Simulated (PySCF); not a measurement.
**C₄H₁₀O₃S: NMR shifts and electronic excitations in gas and solvents**

Aim: compute the NMR shifts and electronic excitations of C₄H₁₀O₃S (`CC(C)(C)S(=O)(=O)O`), and see what a dielectric continuum does where one was used.

Computed with PySCF 2.14.0, with density-fitted response routines of our own, on a single molecule, in the gas phase or a continuum. Atoms are numbered from 0 throughout.

**Experimental background.**

From Pretsch, Buehlmann, Badertscher, Structure Determination of Organic Compounds, 4th ed. (2009), for a solution: ¹³C shift of C1 against TMS 55.9 ppm; ¹³C shift of C0, C2, C3 against TMS 25 ppm.

How close the calculation comes is told below.

### Step 1. The starting structure

18 atoms, charge 0, multiplicity 1; geometry from: GFN2-xTB.

Bonds of the start (Å): C0–C1 1.51, C1–C2 1.52, C1–C3 1.51, C1–S4 1.83, S4–O5 1.43, S4–O6 1.43, S4–O7 1.63, C0–H8 1.09, C0–H9 1.09, C0–H10 1.09, C2–H11 1.09, C2–H12 1.09, C2–H13 1.09, C3–H14 1.09, C3–H15 1.09, C3–H16 1.09, O7–H17 0.96.

### Step 2. Relaxing the molecule at PBE0-D3(BJ)/def2-SVP

What the job is given:

```
{"job": {"xc": "PBE0", "basis": "def2-SVP", "d3": "d3bj", "grid": 1, "kind": "geom"}, "charge": 0, "multiplicity": 1}
C     -0.047625     0.484063     1.475179
C     -0.296007     0.169003     0.016222
C     -1.644986    -0.483886    -0.218325
C     -0.026635     1.328087    -0.917533
S      0.904473    -1.126321    -0.450678
O      0.860955    -2.229930     0.465468
O      0.806746    -1.408064    -1.846983
O      2.324118    -0.373076    -0.177964
H     -0.813625     1.157244     1.856901
H     -0.067965    -0.437478     2.052706
H      0.924244     0.955096     1.601626
H     -2.456073     0.201435     0.022104
H     -1.730525    -0.785330    -1.259594
H     -1.734506    -1.372550     0.402561
H     -0.752402     2.125466    -0.766186
H      0.973040     1.719766    -0.746497
H     -0.084607     0.980989    -1.946305
H      2.852621    -0.898196     0.425641
```

Log:

```text
step   0  E = -781.29574169  max force = 0.031573
step   1  E = -781.29987491  max force = 0.006011
step   2  E = -781.30002902  max force = 0.003204
step   3  E = -781.30006094  max force = 0.000766
step   4  E = -781.30007690  max force = 0.000751
step   5  E = -781.30008860  max force = 0.002411
step   6  E = -781.30009268  max force = 0.002659
step   7  E = -781.30009983  max force = 0.001273
step   8  E = -781.30010718  max force = 0.000320
optimisation converged
```

Run time: 3.3 min. Hardware: 1 thread, shared host.

Along the way:

| step | energy from step 0 (eV) | largest force component (eV/Å) |
| --- | --- | --- |
| 0 | 0.0000 | 1.6235 |
| 1 | -0.1125 | 0.3091 |
| 2 | -0.1167 | 0.1648 |
| 3 | -0.1175 | 0.0394 |
| 4 | -0.1180 | 0.0386 |
| 5 | -0.1183 | 0.1240 |
| 6 | -0.1184 | 0.1367 |
| 7 | -0.1186 | 0.0655 |
| 8 | -0.1188 | 0.0165 |

Distances of close pairs at the start and the end, largest changes first:

| bond | before (Å) | after (Å) | change (Å) |
| --- | --- | --- | --- |
| S4–O5 | 1.435 | 1.458 | +0.023 |
| S4–O6 | 1.428 | 1.448 | +0.020 |
| C0–H10 | 1.087 | 1.100 | +0.012 |
| C3–H15 | 1.087 | 1.099 | +0.012 |
| C3–H14 | 1.089 | 1.101 | +0.012 |
| C2–H13 | 1.088 | 1.100 | +0.012 |
| C2–H11 | 1.089 | 1.100 | +0.012 |
| C0–H8 | 1.089 | 1.101 | +0.012 |

The end geometry stands in the next job.

| at the end point | value |
| --- | --- |
| point group (found at 0.08 Å tolerance) | C1 |
| rotational constants (GHz, main isotopes) | 2.345, 1.583, 1.567 |
| dipole moment (D) | 3.86 |

### Step 3. Nuclear shieldings: PBE0/pcSseg-1 in benzene

What the job is given:

```
{"job": {"kind": "nmr", "xc": "PBE0", "basis": "pcSseg-1", "solvent": "benzene", "pop": true}, "charge": 0, "multiplicity": 1}
C     -0.028731     0.487282     1.205636
C     -0.284195     0.164799    -0.260176
C     -1.627367    -0.535298    -0.458895
C     -0.147972     1.388197    -1.157428
S      0.958943    -1.056829    -0.791365
O      0.996487    -2.160594     0.159898
O      0.808679    -1.290084    -2.212476
O      2.353126    -0.231497    -0.585860
H     -0.795148     1.194930     1.556488
H     -0.080553    -0.418687     1.825456
H      0.955172     0.958330     1.344252
H     -2.434735     0.147180    -0.153385
H     -1.778403    -0.805849    -1.513386
H     -1.693206    -1.448035     0.150743
H     -0.918190     2.123386    -0.878609
H      0.838884     1.858746    -1.043971
H     -0.286747     1.118420    -2.213454
H      2.818617    -0.664048     0.146298
```

With the program's defaults for keys left out, this is: GIAO PBE0/pcSseg-1 NMR shielding, non-relativistic, IEF-PCM benzene.

Log:

```text
coarse grid: 15432 points
cycle   1  E = -781.2959562147  dE =  1.603e+00  |g| = 1.224e+00  |ddm| = 3.862e+00
cycle   2  E = -780.8066881004  dE =  4.893e-01  |g| = 2.066e+00  |ddm| = 2.449e+00
cycle   3  E = -781.5540908384  dE = -7.474e-01  |g| = 2.352e-01  |ddm| = 1.735e+00
cycle   4  E = -781.5646487908  dE = -1.056e-02  |g| = 8.034e-02  |ddm| = 2.428e-01
cycle   5  E = -781.5656946651  dE = -1.046e-03  |g| = 2.635e-02  |ddm| = 6.605e-02
cycle   6  E = -781.5658350829  dE = -1.404e-04  |g| = 5.415e-03  |ddm| = 2.515e-02
cycle   7  E = -781.5658406184  dE = -5.536e-06  |g| = 1.911e-03  |ddm| = 5.707e-03
final grid: 143928 points
cycle   8  E = -781.6469829549  dE = -3.878e-05  |g| = 1.340e-02  |ddm| = 3.771e-02
cycle   9  E = -781.6469408275  dE =  4.213e-05  |g| = 1.954e-02  |ddm| = 2.850e-02
cycle  10  E = -781.6470205406  dE = -7.971e-05  |g| = 2.394e-03  |ddm| = 1.734e-02
cycle  11  E = -781.6470216075  dE = -1.067e-06  |g| = 4.164e-04  |ddm| = 2.071e-03
cycle  12  E = -781.6470216332  dE = -2.574e-08  |g| = 2.083e-04  |ddm| = 4.806e-04
cycle  13  E = -781.6470216411  dE = -7.818e-09  |g| = 4.587e-05  |ddm| = 1.734e-04
cycle  14  E = -781.6470216414  dE = -3.356e-10  |g| = 1.947e-05  |ddm| = 4.620e-05
converged SCF energy = -781.6470216414

GIAO shielding tensors (ppm)
atom      isotropic    diamagn.    paramagn.     s11        s22        s33       span
  0 C      159.631     250.015     -90.384    146.179    146.483    186.232     40.054
  1 C      117.811     255.039    -137.227     95.638     99.467    158.329     62.691
  2 C      160.682     248.778     -88.095    146.380    149.370    186.297     39.917
  3 C      159.757     248.427     -88.669    146.096    147.395    185.781     39.686
  4 S      139.906    1051.774    -911.867     17.370    129.727    272.621    255.250
  5 O      118.317     402.887    -284.570     52.621    137.077    165.252    112.631
  6 O      119.679     400.231    -280.552     78.099    113.956    166.981     88.882
  7 O      141.417     395.378    -253.961     50.068     89.467    284.715    234.647
  8 H       30.157      31.626      -1.469     26.271     27.675     36.525     10.254
  9 H       29.597      32.242      -2.645     25.588     28.103     35.099      9.511
 10 H       29.803      32.261      -2.458     25.832     28.369     35.209      9.376
 11 H       30.186      30.799      -0.613     26.398     27.648     36.511     10.113
 12 H       29.660      30.903      -1.242     25.378     28.186     35.417     10.040
 13 H       29.685      31.040      -1.354     25.500     28.146     35.410      9.910
 14 H       30.172      30.683      -0.512     26.282     27.660     36.572     10.290
 15 H       29.602      30.749      -1.147     25.389     28.329     35.089      9.700
 16 H       29.552      30.912      -1.360     25.472     28.066     35.117      9.645
 17 H       26.785      30.865      -4.080     21.451     22.516     36.389     14.938
```

Run time: 58 s. Hardware: 1 thread, shared host.

Shifts follow as δ = σ(reference) − σ, with reference shieldings (ppm) from runs at the same level and on the same kind of geometry: ¹H TMS 31.25, ¹³C TMS 184.9, ¹⁷O H2O 338.8, ³³S CS2 496. The references are single molecules in the same continuum, so shifts against H2O, NH3, PH3, H3PO4 or CFCl3 are not on the usual liquid scales and can be off by tens of ppm. Atoms listed in one row are averaged.

| atoms | environment | σ (ppm) | δ (ppm) | measured |
| --- | --- | --- | --- | --- |
| C1 | fully substituted sp3 carbon bonded to S | 117.8 | 67.1 | 55.9 |
| C0, C2, C3 | methyl carbon | 160.0 | 24.9 | 25.0 |
| H17 | hydrogen on an oxygen bonded to S | 26.79 | 4.47 | – |
| H8, H9, H10, H11, H12 and 4 more | hydrogen on a methyl carbon | 29.82 | 1.43 | – |
| S4 | sulfonyl sulfur | 140 | 356 | – |
| O5, O6 | S=O oxygen | 119.0 | 219.8 | – |
| O7 | oxygen bonded to S, H | 141.4 | 197.4 | – |

Measured data from: solution, not stated per compound (mostly CDCl3 or CCl4); Pretsch, Buehlmann, Badertscher, Structure Determination of Organic Compounds, 4th ed. (2009), against TMS.

The run also stored atomic charges by several schemes (e):

| atoms | Mulliken | IAO | Hirshfeld | ESP fit |
| --- | --- | --- | --- | --- |
| C0, C2, C3 | -0.17 | -0.42 | -0.12 | -0.57 |
| C1 | -0.73 | -0.12 | 0.02 | 0.44 |
| S4 | 1.27 | 2.09 | 0.56 | 1.03 |
| O5, O6 | -0.54 | -0.87 | -0.32 | -0.54 |
| O7 | -0.47 | -0.73 | -0.20 | -0.59 |

Mayer bond orders: C0–C1 0.98, C1–C2 0.99, C1–C3 0.98, C1–S4 0.82, S4–O5 1.71, S4–O6 1.76, S4–O7 0.93.

### Step 4. Nuclear shieldings: PBE0/pcSseg-1 in chloroform

The job, as its differences from that of step 3:

```diff
@@ -1,2 +1,2 @@
-{"job": {"kind": "nmr", "xc": "PBE0", "basis": "pcSseg-1", "solvent": "benzene", "pop": true}, "charge": 0, "multiplicity": 1}
+{"job": {"kind": "nmr", "xc": "PBE0", "basis": "pcSseg-1", "solvent": "chloroform", "pop": false}, "charge": 0, "multiplicity": 1}
 C     -0.028731     0.487282     1.205636
```

Level: GIAO PBE0/pcSseg-1 NMR shielding, non-relativistic, IEF-PCM chloroform.

Log:

```text
coarse grid: 15432 points
cycle   1  E = -781.3032901032  dE =  1.596e+00  |g| = 1.220e+00  |ddm| = 3.862e+00
cycle   2  E = -780.8380443395  dE =  4.652e-01  |g| = 2.031e+00  |ddm| = 2.377e+00
cycle   3  E = -781.5596163330  dE = -7.216e-01  |g| = 2.200e-01  |ddm| = 1.671e+00
cycle   4  E = -781.5688698877  dE = -9.254e-03  |g| = 7.706e-02  |ddm| = 2.276e-01
cycle   5  E = -781.5698491861  dE = -9.793e-04  |g| = 2.466e-02  |ddm| = 6.238e-02
cycle   6  E = -781.5699708251  dE = -1.216e-04  |g| = 4.976e-03  |ddm| = 2.303e-02
cycle   7  E = -781.5699756114  dE = -4.786e-06  |g| = 1.616e-03  |ddm| = 5.182e-03
final grid: 143928 points
cycle   8  E = -781.6510973360  dE = -3.943e-05  |g| = 1.329e-02  |ddm| = 3.766e-02
cycle   9  E = -781.6510590757  dE =  3.826e-05  |g| = 1.895e-02  |ddm| = 2.776e-02
cycle  10  E = -781.6511345622  dE = -7.549e-05  |g| = 2.199e-03  |ddm| = 1.663e-02
cycle  11  E = -781.6511354747  dE = -9.125e-07  |g| = 3.622e-04  |ddm| = 1.918e-03
cycle  12  E = -781.6511354931  dE = -1.841e-08  |g| = 1.945e-04  |ddm| = 4.113e-04
cycle  13  E = -781.6511354998  dE = -6.699e-09  |g| = 4.011e-05  |ddm| = 1.586e-04
cycle  14  E = -781.6511355001  dE = -2.690e-10  |g| = 1.443e-05  |ddm| = 3.735e-05
converged SCF energy = -781.6511355001

GIAO shielding tensors (ppm)
atom      isotropic    diamagn.    paramagn.     s11        s22        s33       span
  0 C      159.851     250.015     -90.164    146.323    146.809    186.421     40.098
  1 C      117.052     255.027    -137.974     94.258     98.551    158.347     64.089
  2 C      160.878     248.820     -87.942    146.411    149.757    186.467     40.056
  3 C      159.961     248.442     -88.481    146.189    147.685    186.008     39.818
  4 S      138.163    1051.815    -913.652     19.380    131.084    264.025    244.645
  5 O      121.377     403.142    -281.766     56.126    139.529    168.475    112.349
  6 O      123.639     400.601    -276.963     81.426    119.077    170.413     88.987
  7 O      142.041     395.626    -253.584     51.141     89.503    285.480    234.339
  8 H       30.062      31.529      -1.467     26.146     27.562     36.477     10.331
  9 H       29.622      32.267      -2.645     25.590     28.133     35.142      9.552
 10 H       29.747      32.199      -2.452     25.749     28.307     35.186      9.437
 11 H       30.071      30.692      -0.621     26.259     27.516     36.438     10.180
 12 H       29.696      30.938      -1.242     25.413     28.223     35.452     10.039
 13 H       29.704      31.066      -1.362     25.521     28.160     35.431      9.911
 14 H       30.061      30.571      -0.509     26.145     27.531     36.507     10.361
 15 H       29.601      30.750      -1.149     25.386     28.316     35.102      9.716
 16 H       29.599      30.953      -1.354     25.514     28.121     35.162      9.647
 17 H       26.494      30.654      -4.160     21.076     22.185     36.220     15.144
```

Run time: 67 s. Hardware: 1 thread, shared host.

This run: δ C1 68.1, C0 24.9, S4 357, O5 218.5, H17 4.75, H8 1.45 ppm (means over like atoms).

### Step 5. Shielding tensors: WP04/pcSseg-1 in chloroform

The job, as its differences from that of step 4:

```diff
@@ -1,2 +1,2 @@
-{"job": {"kind": "nmr", "xc": "PBE0", "basis": "pcSseg-1", "solvent": "chloroform", "pop": false}, "charge": 0, "multiplicity": 1}
+{"job": {"kind": "nmr", "xc": "WP04", "basis": "pcSseg-1", "solvent": "chloroform", "pop": false}, "charge": 0, "multiplicity": 1}
 C     -0.028731     0.487282     1.205636
```

Level: GIAO WP04/pcSseg-1 NMR shielding, non-relativistic, IEF-PCM chloroform.

Log:

```text
coarse grid: 15432 points
cycle   1  E = -793.8753096847  dE =  1.580e+00  |g| = 1.722e+00  |ddm| = 3.943e+00
cycle   2  E = -792.6575566603  dE =  1.218e+00  |g| = 3.065e+00  |ddm| = 3.387e+00
cycle   3  E = -794.3464038049  dE = -1.689e+00  |g| = 4.590e-01  |ddm| = 2.653e+00
cycle   4  E = -794.3860494139  dE = -3.965e-02  |g| = 1.851e-01  |ddm| = 4.859e-01
cycle   5  E = -794.3916110284  dE = -5.562e-03  |g| = 6.810e-02  |ddm| = 1.483e-01
cycle   6  E = -794.3924855229  dE = -8.745e-04  |g| = 1.389e-02  |ddm| = 5.937e-02
cycle   7  E = -794.3925210064  dE = -3.548e-05  |g| = 4.649e-03  |ddm| = 1.379e-02
cycle   8  E = -794.3925250959  dE = -4.089e-06  |g| = 1.687e-03  |ddm| = 4.362e-03
final grid: 143928 points
cycle   9  E = -794.5059738159  dE = -7.034e-05  |g| = 1.297e-02  |ddm| = 4.600e-02
cycle  10  E = -794.5059132791  dE =  6.054e-05  |g| = 2.152e-02  |ddm| = 2.617e-02
cycle  11  E = -794.5060085156  dE = -9.524e-05  |g| = 3.139e-03  |ddm| = 1.728e-02
cycle  12  E = -794.5060103934  dE = -1.878e-06  |g| = 5.328e-04  |ddm| = 2.358e-03
cycle  13  E = -794.5060104247  dE = -3.134e-08  |g| = 3.483e-04  |ddm| = 6.121e-04
cycle  14  E = -794.5060104471  dE = -2.241e-08  |g| = 5.007e-05  |ddm| = 2.509e-04
cycle  15  E = -794.5060104474  dE = -3.051e-10  |g| = 3.165e-05  |ddm| = 5.628e-05
cycle  16  E = -794.5060104476  dE = -1.758e-10  |g| = 4.694e-06  |ddm| = 2.268e-05
converged SCF energy = -794.5060104476

GIAO shielding tensors (ppm)
atom      isotropic    diamagn.    paramagn.     s11        s22        s33       span
  0 C      147.425     251.597    -104.172    134.670    135.145    172.460     37.790
  1 C       96.646     257.063    -160.417     71.937     76.002    141.998     70.060
  2 C      147.930     250.037    -102.106    134.540    136.853    172.398     37.858
  3 C      147.475     249.668    -102.193    134.731    135.568    172.125     37.395
  4 S      104.258    1055.673    -951.415    -17.457     95.925    234.306    251.764
  5 O      107.783     405.715    -297.932     38.102    134.699    150.549    112.448
  6 O      110.857     402.828    -291.970     61.676    116.984    153.913     92.237
  7 O      129.390     398.119    -268.730     36.620     70.382    281.166    244.546
  8 H       30.313      32.180      -1.867     26.695     27.977     36.267      9.572
  9 H       29.862      33.302      -3.439     26.181     28.560     34.845      8.664
 10 H       29.994      33.212      -3.218     26.333     28.750     34.897      8.564
 11 H       30.313      31.151      -0.837     26.787     27.917     36.236      9.449
 12 H       29.932      31.281      -1.350     26.036     28.645     35.115      9.079
 13 H       29.945      31.909      -1.964     26.133     28.588     35.113      8.980
 14 H       30.313      31.012      -0.699     26.695     27.950     36.294      9.599
 15 H       29.850      31.523      -1.673     26.007     28.729     34.815      8.809
 16 H       29.841      31.268      -1.427     26.107     28.555     34.862      8.755
 17 H       26.523      30.936      -4.413     21.416     22.426     35.727     14.311
```

Run time: 59 s. Hardware: 1 thread, shared host.

In short: δ C1 76.5, C0 25.5, S4 358, O5 215.6, H17 5.02, H8 1.51 ppm (means over like atoms).

### Step 6. Shielding tensors: wB97X-D/pcSseg-1 in chloroform

The job, as its differences from that of step 5:

```diff
@@ -1,2 +1,2 @@
-{"job": {"kind": "nmr", "xc": "WP04", "basis": "pcSseg-1", "solvent": "chloroform", "pop": false}, "charge": 0, "multiplicity": 1}
+{"job": {"kind": "nmr", "xc": "wB97X-D", "basis": "pcSseg-1", "solvent": "chloroform", "pop": false}, "charge": 0, "multiplicity": 1}
 C     -0.028731     0.487282     1.205636
```

Level: GIAO wB97X-D/pcSseg-1 NMR shielding, non-relativistic, IEF-PCM chloroform.

Log:

```text
coarse grid: 15432 points
cycle   1  E = -781.7124569860  dE =  1.856e+00  |g| = 1.273e+00  |ddm| = 3.805e+00
cycle   2  E = -781.5168124156  dE =  1.956e-01  |g| = 1.709e+00  |ddm| = 2.060e+00
cycle   3  E = -782.0041818467  dE = -4.874e-01  |g| = 1.166e-01  |ddm| = 1.204e+00
cycle   4  E = -782.0061551019  dE = -1.973e-03  |g| = 6.353e-02  |ddm| = 1.194e-01
cycle   5  E = -782.0068288081  dE = -6.737e-04  |g| = 1.227e-02  |ddm| = 4.278e-02
cycle   6  E = -782.0068571835  dE = -2.838e-05  |g| = 3.610e-03  |ddm| = 1.231e-02
cycle   7  E = -782.0068603243  dE = -3.141e-06  |g| = 8.037e-04  |ddm| = 3.706e-03
final grid: 143928 points
cycle   8  E = -782.0895928988  dE = -1.791e-04  |g| = 5.296e-03  |ddm| = 4.376e-02
cycle   9  E = -782.0895950264  dE = -2.128e-06  |g| = 5.304e-03  |ddm| = 1.076e-02
cycle  10  E = -782.0896006375  dE = -5.611e-06  |g| = 1.001e-03  |ddm| = 4.180e-03
cycle  11  E = -782.0896008043  dE = -1.668e-07  |g| = 4.580e-04  |ddm| = 1.169e-03
cycle  12  E = -782.0896008520  dE = -4.765e-08  |g| = 1.042e-04  |ddm| = 5.121e-04
cycle  13  E = -782.0896008545  dE = -2.496e-09  |g| = 4.205e-05  |ddm| = 1.387e-04
cycle  14  E = -782.0896008549  dE = -3.911e-10  |g| = 1.161e-05  |ddm| = 4.679e-05
converged SCF energy = -782.0896008549

GIAO shielding tensors (ppm)
atom      isotropic    diamagn.    paramagn.     s11        s22        s33       span
  0 C      159.808     250.124     -90.316    146.402    147.004    186.017     39.615
  1 C      116.805     254.869    -138.064     93.437     97.733    159.245     65.808
  2 C      160.784     248.901     -88.117    146.454    149.804    186.092     39.638
  3 C      159.894     248.508     -88.614    146.260    147.804    185.619     39.359
  4 S      131.230    1052.104    -920.874     13.158    125.842    254.690    241.532
  5 O      124.559     403.843    -279.284     58.649    142.579    172.448    113.799
  6 O      126.478     401.218    -274.740     82.774    122.633    174.027     91.253
  7 O      143.757     396.359    -252.602     51.958     91.854    287.459    235.501
  8 H       30.160      31.708      -1.548     26.235     27.659     36.585     10.350
  9 H       29.731      32.517      -2.786     25.699     28.259     35.235      9.536
 10 H       29.860      32.450      -2.590     25.867     28.433     35.279      9.412
 11 H       30.167      30.843      -0.676     26.336     27.614     36.551     10.215
 12 H       29.801      31.097      -1.296     25.525     28.348     35.531     10.005
 13 H       29.812      31.273      -1.461     25.629     28.288     35.520      9.890
 14 H       30.162      30.718      -0.556     26.238     27.633     36.613     10.375
 15 H       29.712      30.948      -1.235     25.500     28.439     35.198      9.697
 16 H       29.708      31.106      -1.398     25.625     28.247     35.252      9.627
 17 H       26.569      30.682      -4.113     21.156     22.260     36.291     15.135
```

Wall time 63 s (1 thread, shared host).

This run: δ C1 68.5, C0 25.1, S4 362, O5 214.1, H17 4.79, H8 1.46 ppm (means over like atoms).

[end of part 1 of 2]
